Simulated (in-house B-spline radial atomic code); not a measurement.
# Th¹⁷⁺: binding energies from hole states

Wanted: ΔSCF binding energies of Th¹⁷⁺.

The numbers are computed with in-house B-spline radial atomic code version 1 (Dirac-Hartree-Fock, average of configuration, Fermi nucleus, basis-set limit), except any that are marked as measured or tabulated.

## (1) Starting point

```
element       : thorium (Z = 90)
charge        : +17
electrons     : 73
configuration : [Xe] 4f14 5d5
Hamiltonian   : Dirac-Coulomb
nucleus       : Fermi, rms radius 5.785 fm
```

Outer shells as boxes (Hund's rule):

[Xe] 4f14 5d5
```
[Xe] core
4f [↑↓][↑↓][↑↓][↑↓][↑↓][↑↓][↑↓]
5d [↑ ][↑ ][↑ ][↑ ][↑ ]
```

The boxes draw the filling by Hund's rule, which heavy ions in jj coupling don't follow; these runs average over all states of the configuration.

Settings of the run:

```ini
Z = 90
electrons = 73.0
configuration = [Xe] 4f14 5d5
hamiltonian = dirac
method = hf
spin_polarised = False
nucleus = fermi
rms_radius = 5.7848
mass_number = 232
atomic_mass = 232.038053606
speed_of_light = 137.035999084
```

The reference is known from an earlier run: -26417.280781 hartree in all. Up to eight levels, counted from the top:

```csv
orbital,occupation,energy (eV),<r> (bohr)
4d5/2,6,-1022.26,0.3726
4f5/2,6,-686.44,0.3630
4f7/2,8,-676.57,0.3682
5s1/2,2,-613.73,0.6839
5p1/2,2,-547.36,0.7071
5p3/2,4,-495.00,0.7693
5d3/2,2,-398.09,0.8320
5d5/2,3,-389.59,0.8517
```

## (2) The 4f5/2 hole

In configurations, a minus sign after the shell means j = l − 1/2 and a plus sign j = l + 1/2; the count of electrons follows.

Changes to the settings of step 1:

```diff
@@ -1,4 +1,4 @@
 Z = 90
-electrons = 73.0
-configuration = [Xe] 4f14 5d5
+electrons = 72.0
+configuration = 1s2 2s2 2p6 3s2 3p6 3d10 4s2 4p6 4d10 4f-5 4f+8 5s2 5p6 5d5
 hamiltonian = dirac
```

From the run's result record (rounded, not every field):

```text
status: converged
iterations: 9
energy [hartree]: {"total": -26392.3392937, "kinetic": 31921.748475, "nuclear": -66743.0691189, "coulomb": 8859.6696883, "exact_exchange": -430.688338089}
breit [hartree]: {"gaunt": 38.72155, "retardation": -4.088971, "frequency_dependence": -0.9013063}
qed [hartree]: {"self_energy": 30.82752, "uehling": -7.432055, "wichmann_kroll": 0.3857665}
recoil [hartree]: 0.03600644
total_with_corrections [hartree]: -26334.7907813
orbitals [hartree, bohr; first row names the columns]:
  - ["name", "occ", "eps", "<r>"]
  - ["1s1/2", 2.0, -4072.7026, 0.014104]
  - ["2s1/2", 2.0, -772.81661, 0.058445]
  - ["2p1/2", 2.0, -744.16765, 0.047525]
  - ["2p3/2", 4.0, -617.85541, 0.057439]
  - ["3s1/2", 2.0, -207.24201, 0.15186]
  - ["3p1/2", 2.0, -194.25864, 0.14297]
  - ["3p3/2", 4.0, -165.02207, 0.16076]
  - ["3d3/2", 4.0, -144.40912, 0.13899]
  - ["3d5/2", 6.0, -138.52215, 0.14435]
  - ["4s1/2", 2.0, -63.844525, 0.32985]
  - ["4p1/2", 2.0, -57.952399, 0.32867]
  - ["4p3/2", 4.0, -50.276836, 0.36228]
  - ["4d3/2", 4.0, -40.765461, 0.36007]
  - ["4d5/2", 6.0, -39.434461, 0.37019]
  - ["4f5/2", 5.0, -27.102934, 0.35877]
  - ["4f7/2", 8.0, -26.77498, 0.36361]
  - ["5s1/2", 2.0, -23.916877, 0.67566]
  - ["5p1/2", 2.0, -21.440029, 0.69725]
  - ["5p3/2", 4.0, -19.448469, 0.75729]
  - ["5d3/2", 2.0, -15.815532, 0.81454]
  - ["5d5/2", 3.0, -15.493547, 0.83297]
sum_r [bohr^k]: {"-1": 741.7134, "1": 24.15794, "2": 13.58611}
energy_minus_base [hartree]: 24.9414871
energy_minus_base_with_corrections [hartree]: 24.9448099
```

Run time: 1.6 s. Hardware: 1 thread, shared host.

energy_minus_base is the energy less that of the reference run.

## (3) The 4f7/2 hole

Changes to the settings of step 2:

```diff
@@ -2,3 +2,3 @@
 electrons = 72.0
-configuration = 1s2 2s2 2p6 3s2 3p6 3d10 4s2 4p6 4d10 4f-5 4f+8 5s2 5p6 5d5
+configuration = 1s2 2s2 2p6 3s2 3p6 3d10 4s2 4p6 4d10 4f-6 4f+7 5s2 5p6 5d5
 hamiltonian = dirac
```

Results of the run:

```text
status: converged
iterations: 9
energy [hartree]: {"total": -26392.6933831, "kinetic": 31922.7580541, "nuclear": -66745.4331377, "coulomb": 8860.70538421, "exact_exchange": -430.723683615}
breit [hartree]: {"gaunt": 38.73183, "retardation": -4.088944, "frequency_dependence": -0.901135}
qed [hartree]: {"self_energy": 30.82614, "uehling": -7.432027, "wichmann_kroll": 0.385765}
recoil [hartree]: 0.03600501
total_with_corrections [hartree]: -26335.1357507
orbitals [hartree, bohr; first row names the columns]:
  - ["name", "occ", "eps", "<r>"]
  - ["1s1/2", 2.0, -4072.6756, 0.014104]
  - ["2s1/2", 2.0, -772.78802, 0.058445]
  - ["2p1/2", 2.0, -744.14064, 0.047526]
  - ["2p3/2", 4.0, -617.82568, 0.057439]
  - ["3s1/2", 2.0, -207.21772, 0.15186]
  - ["3p1/2", 2.0, -194.27315, 0.143]
  - ["3p3/2", 4.0, -164.97434, 0.16075]
  - ["3d3/2", 4.0, -144.45765, 0.13907]
  - ["3d5/2", 6.0, -138.44541, 0.1443]
  - ["4s1/2", 2.0, -63.834657, 0.32988]
  - ["4p1/2", 2.0, -58.012402, 0.32867]
  - ["4p3/2", 4.0, -50.237566, 0.36235]
  - ["4d3/2", 4.0, -40.884547, 0.35991]
  - ["4d5/2", 6.0, -39.34404, 0.37039]
  - ["4f5/2", 6.0, -27.137013, 0.3587]
  - ["4f7/2", 7.0, -26.734979, 0.36383]
  - ["5s1/2", 2.0, -23.914894, 0.67571]
  - ["5p1/2", 2.0, -21.447313, 0.6971]
  - ["5p3/2", 4.0, -19.443536, 0.75744]
  - ["5d3/2", 2.0, -15.824043, 0.8142]
  - ["5d5/2", 3.0, -15.485972, 0.83332]
sum_r [bohr^k]: {"-1": 741.7397, "1": 24.15588, "2": 13.58536}
energy_minus_base [hartree]: 24.5873977
energy_minus_base_with_corrections [hartree]: 24.5998405
```

It took 1.6 s on 1 thread, shared host.

## (4) The 5s hole

Changes to the settings of step 3:

```diff
@@ -2,3 +2,3 @@
 electrons = 72.0
-configuration = 1s2 2s2 2p6 3s2 3p6 3d10 4s2 4p6 4d10 4f-6 4f+7 5s2 5p6 5d5
+configuration = 1s2 2s2 2p6 3s2 3p6 3d10 4s2 4p6 4d10 4f14 5s1 5p6 5d5
 hamiltonian = dirac
```

Results of the run:

```text
status: converged
iterations: 9
energy [hartree]: {"total": -26394.7750079, "kinetic": 31915.4094758, "nuclear": -66777.2943289, "coulomb": 8899.05201147, "exact_exchange": -431.94216634}
breit [hartree]: {"gaunt": 38.69641, "retardation": -4.084617, "frequency_dependence": -0.9011838}
qed [hartree]: {"self_energy": 30.79104, "uehling": -7.423777, "wichmann_kroll": 0.3853575}
recoil [hartree]: 0.0359679
total_with_corrections [hartree]: -26337.2758061
orbitals [hartree, bohr; first row names the columns]:
  - ["name", "occ", "eps", "<r>"]
  - ["1s1/2", 2.0, -4072.1776, 0.014104]
  - ["2s1/2", 2.0, -772.14627, 0.058442]
  - ["2p1/2", 2.0, -743.53758, 0.047521]
  - ["2p3/2", 4.0, -617.19785, 0.057434]
  - ["3s1/2", 2.0, -206.45997, 0.15188]
  - ["3p1/2", 2.0, -193.52286, 0.143]
  - ["3p3/2", 4.0, -164.25045, 0.16077]
  - ["3d3/2", 4.0, -143.70824, 0.13906]
  - ["3d5/2", 6.0, -137.74677, 0.14435]
  - ["4s1/2", 2.0, -63.24381, 0.33104]
  - ["4p1/2", 2.0, -57.429319, 0.32955]
  - ["4p3/2", 4.0, -49.749843, 0.36338]
  - ["4d3/2", 4.0, -40.354751, 0.3615]
  - ["4d5/2", 6.0, -38.917551, 0.37193]
  - ["4f5/2", 6.0, -26.581173, 0.36191]
  - ["4f7/2", 8.0, -26.216715, 0.36703]
  - ["5s1/2", 1.0, -23.775656, 0.67894]
  - ["5p1/2", 2.0, -21.16659, 0.70213]
  - ["5p3/2", 4.0, -19.209443, 0.76345]
  - ["5d3/2", 2.0, -15.680937, 0.82094]
  - ["5d5/2", 3.0, -15.35691, 0.83989]
sum_r [bohr^k]: {"-1": 742.0936, "1": 23.9836, "2": 13.41292}
energy_minus_base [hartree]: 22.5057728
energy_minus_base_with_corrections [hartree]: 22.4597851
```

Run time: 1.7 s. Hardware: 1 thread, shared host.

## (5) The 5p1/2 hole

Changes to the settings of step 4:

```diff
@@ -2,3 +2,3 @@
 electrons = 72.0
-configuration = 1s2 2s2 2p6 3s2 3p6 3d10 4s2 4p6 4d10 4f14 5s1 5p6 5d5
+configuration = 1s2 2s2 2p6 3s2 3p6 3d10 4s2 4p6 4d10 4f14 5s2 5p-1 5p+4 5d5
 hamiltonian = dirac
```

Results of the run:

```text
status: converged
iterations: 9
energy [hartree]: {"total": -26397.2121408, "kinetic": 31918.79894, "nuclear": -66784.8676326, "coulomb": 8901.14404844, "exact_exchange": -432.287496575}
breit [hartree]: {"gaunt": 38.68113, "retardation": -4.083057, "frequency_dependence": -0.901626}
qed [hartree]: {"self_energy": 30.81861, "uehling": -7.430285, "wichmann_kroll": 0.3856623}
recoil [hartree]: 0.03601027
total_with_corrections [hartree]: -26339.7056978
orbitals [hartree, bohr; first row names the columns]:
  - ["name", "occ", "eps", "<r>"]
  - ["1s1/2", 2.0, -4072.1773, 0.014104]
  - ["2s1/2", 2.0, -772.13413, 0.05844]
  - ["2p1/2", 2.0, -743.49805, 0.047522]
  - ["2p3/2", 4.0, -617.17638, 0.057433]
  - ["3s1/2", 2.0, -206.44449, 0.15186]
  - ["3p1/2", 2.0, -193.47246, 0.14301]
  - ["3p3/2", 4.0, -164.2219, 0.16077]
  - ["3d3/2", 4.0, -143.67132, 0.13905]
  - ["3d5/2", 6.0, -137.71538, 0.14435]
  - ["4s1/2", 2.0, -63.241185, 0.33066]
  - ["4p1/2", 2.0, -57.364756, 0.33001]
  - ["4p3/2", 4.0, -49.726829, 0.36348]
  - ["4d3/2", 4.0, -40.312348, 0.36144]
  - ["4d5/2", 6.0, -38.890416, 0.37205]
  - ["4f5/2", 6.0, -26.542654, 0.36187]
  - ["4f7/2", 8.0, -26.186778, 0.36719]
  - ["5s1/2", 2.0, -23.605272, 0.67988]
  - ["5p1/2", 1.0, -21.298411, 0.70115]
  - ["5p3/2", 4.0, -19.266309, 0.76257]
  - ["5d3/2", 2.0, -15.599846, 0.82316]
  - ["5d5/2", 3.0, -15.36566, 0.83961]
sum_r [bohr^k]: {"-1": 742.1778, "1": 23.96341, "2": 13.37968}
energy_minus_base [hartree]: 20.06864
energy_minus_base_with_corrections [hartree]: 20.0298934
```

It took 1.6 s on 1 thread, shared host.

## (6) The 5p3/2 hole

Changes to the settings of step 5:

```diff
@@ -2,3 +2,3 @@
 electrons = 72.0
-configuration = 1s2 2s2 2p6 3s2 3p6 3d10 4s2 4p6 4d10 4f14 5s2 5p-1 5p+4 5d5
+configuration = 1s2 2s2 2p6 3s2 3p6 3d10 4s2 4p6 4d10 4f14 5s2 5p-2 5p+3 5d5
 hamiltonian = dirac
```

Results of the run:

```text
status: converged
iterations: 9
energy [hartree]: {"total": -26399.1258289, "kinetic": 31926.0428748, "nuclear": -66799.4096952, "coulomb": 8906.68751568, "exact_exchange": -432.446524159}
breit [hartree]: {"gaunt": 38.69906, "retardation": -4.083056, "frequency_dependence": -0.8980288}
qed [hartree]: {"self_energy": 30.81859, "uehling": -7.431442, "wichmann_kroll": 0.3857315}
recoil [hartree]: 0.03597917
total_with_corrections [hartree]: -26341.5990018
orbitals [hartree, bohr; first row names the columns]:
  - ["name", "occ", "eps", "<r>"]
  - ["1s1/2", 2.0, -4072.0442, 0.014104]
  - ["2s1/2", 2.0, -772.0383, 0.058441]
  - ["2p1/2", 2.0, -743.42033, 0.047521]
  - ["2p3/2", 4.0, -617.0729, 0.057435]
  - ["3s1/2", 2.0, -206.35722, 0.15187]
  - ["3p1/2", 2.0, -193.40838, 0.143]
  - ["3p3/2", 4.0, -164.12647, 0.16079]
  - ["3d3/2", 4.0, -143.59033, 0.13906]
  - ["3d5/2", 6.0, -137.62629, 0.14435]
  - ["4s1/2", 2.0, -63.158234, 0.33074]
  - ["4p1/2", 2.0, -57.324807, 0.32961]
  - ["4p3/2", 4.0, -49.631445, 0.36406]
  - ["4d3/2", 4.0, -40.248918, 0.36169]
  - ["4d5/2", 6.0, -38.807083, 0.37213]
  - ["4f5/2", 6.0, -26.47394, 0.36222]
  - ["4f7/2", 8.0, -26.106737, 0.3673]
  - ["5s1/2", 2.0, -23.572194, 0.67982]
  - ["5p1/2", 2.0, -21.189532, 0.70226]
  - ["5p3/2", 3.0, -19.249388, 0.76267]
  - ["5d3/2", 2.0, -15.647805, 0.82204]
  - ["5d5/2", 3.0, -15.278869, 0.84199]
sum_r [bohr^k]: {"-1": 742.3394, "1": 23.91549, "2": 13.30064}
energy_minus_base [hartree]: 18.1549518
energy_minus_base_with_corrections [hartree]: 18.1365895
```

Wall time 1.7 s (1 thread, shared host).

## (7) The 5d hole

Changes to the settings of step 6:

```diff
@@ -2,3 +2,3 @@
 electrons = 72.0
-configuration = 1s2 2s2 2p6 3s2 3p6 3d10 4s2 4p6 4d10 4f14 5s2 5p-2 5p+3 5d5
+configuration = 1s2 2s2 2p6 3s2 3p6 3d10 4s2 4p6 4d10 4f14 5s2 5p6 5d4
 hamiltonian = dirac
```

Results of the run:

```text
status: converged
iterations: 9
energy [hartree]: {"total": -26402.8665782, "kinetic": 31930.4447249, "nuclear": -66812.6622384, "coulomb": 8912.81895278, "exact_exchange": -433.468017471}
breit [hartree]: {"gaunt": 38.71418, "retardation": -4.086022, "frequency_dependence": -0.9006196}
qed [hartree]: {"self_energy": 30.82225, "uehling": -7.431383, "wichmann_kroll": 0.3857314}
recoil [hartree]: 0.03598771
total_with_corrections [hartree]: -26345.3264524
orbitals [hartree, bohr; first row names the columns]:
  - ["name", "occ", "eps", "<r>"]
  - ["1s1/2", 2.0, -4071.9116, 0.014104]
  - ["2s1/2", 2.0, -771.95079, 0.058441]
  - ["2p1/2", 2.0, -743.32085, 0.047522]
  - ["2p3/2", 4.0, -616.98894, 0.057435]
  - ["3s1/2", 2.0, -206.28135, 0.15187]
  - ["3p1/2", 2.0, -193.32757, 0.14299]
  - ["3p3/2", 4.0, -164.05549, 0.16077]
  - ["3d3/2", 4.0, -143.50817, 0.13906]
  - ["3d5/2", 6.0, -137.5469, 0.14435]
  - ["4s1/2", 2.0, -63.08943, 0.33071]
  - ["4p1/2", 2.0, -57.244236, 0.32965]
  - ["4p3/2", 4.0, -49.571285, 0.36364]
  - ["4d3/2", 4.0, -40.163991, 0.3618]
  - ["4d5/2", 6.0, -38.728899, 0.37228]
  - ["4f5/2", 6.0, -26.393978, 0.36231]
  - ["4f7/2", 8.0, -26.030296, 0.36747]
  - ["5s1/2", 2.0, -23.595001, 0.68054]
  - ["5p1/2", 2.0, -21.129651, 0.70277]
  - ["5p3/2", 4.0, -19.173718, 0.7638]
  - ["5d3/2", 1.6, -15.619229, 0.82309]
  - ["5d5/2", 2.4, -15.29857, 0.84203]
sum_r [bohr^k]: {"-1": 742.4867, "1": 23.85447, "2": 13.18424}
energy_minus_base [hartree]: 14.4142025
energy_minus_base_with_corrections [hartree]: 14.4091388
```

Wall time 1.8 s (1 thread, shared host).

Radial density 4πr²n(r) and radial functions P(r) = rR(r):

```csv
r (bohr),4πr²n,5p3/2,5d5/2
0.00137,30.70,0.0051,0.0000
0.00205,50.00,0.0105,0.0001
0.00307,76.61,0.0216,0.0004
0.00460,107.2,0.0431,0.0011
0.00689,131.8,0.0830,0.0034
0.0103,137.0,0.1508,0.0100
0.0154,124.4,0.2511,0.0279
0.0231,126.8,0.3630,0.0731
0.0346,162.3,0.4009,0.1708
0.0519,166.0,0.2158,0.3372
0.0777,138.4,-0.2374,0.5018
0.116,166.2,-0.5631,0.4280
0.174,121.6,-0.0928,-0.1168
0.261,110.7,0.7553,-0.7149
0.391,91.77,0.3079,-0.3453
0.586,36.38,-1.1064,0.8602
0.877,18.19,-1.2323,1.2647
1.31,2.011,-0.3796,0.5575
1.97,0.01838,-0.0260,0.0645
2.95,5.151e-06,-0.0002,0.0012
```

Clear maxima of the radial density (full grid of the record): 0.0084, 0.042, 0.12, 0.32 bohr.

## (8) What the holes cost

| hole | ΔSCF (eV) | with Breit, QED, recoil (eV) | −ε of the parent (eV) | −ε less ΔSCF (eV) |
| --- | --- | --- | --- | --- |
| 4f5/2 | 678.69 | 678.78 | 686.44 | 7.75 |
| 4f7/2 | 669.06 | 669.40 | 676.57 | 7.51 |
| 5s | 612.41 | 611.16 | 613.73 | 1.31 |
| 5p1/2 | 546.10 | 545.04 | 547.36 | 1.26 |
| 5p3/2 | 494.02 | 493.52 | 495.00 | 0.98 |
| 5d | 392.23 | 392.09 | - | - |

What this shows: Relaxation of the remaining electrons brings each binding energy under −ε, by 7.7 eV for 4f5/2 and 0.98 eV for 5p3/2. The spin-orbit splitting of the 4f hole is 9.39 eV with those corrections. A dash stands where an open shell is averaged over j, so that no single parent level belongs to the hole. Values are for the free ion, measured from the vacuum level.
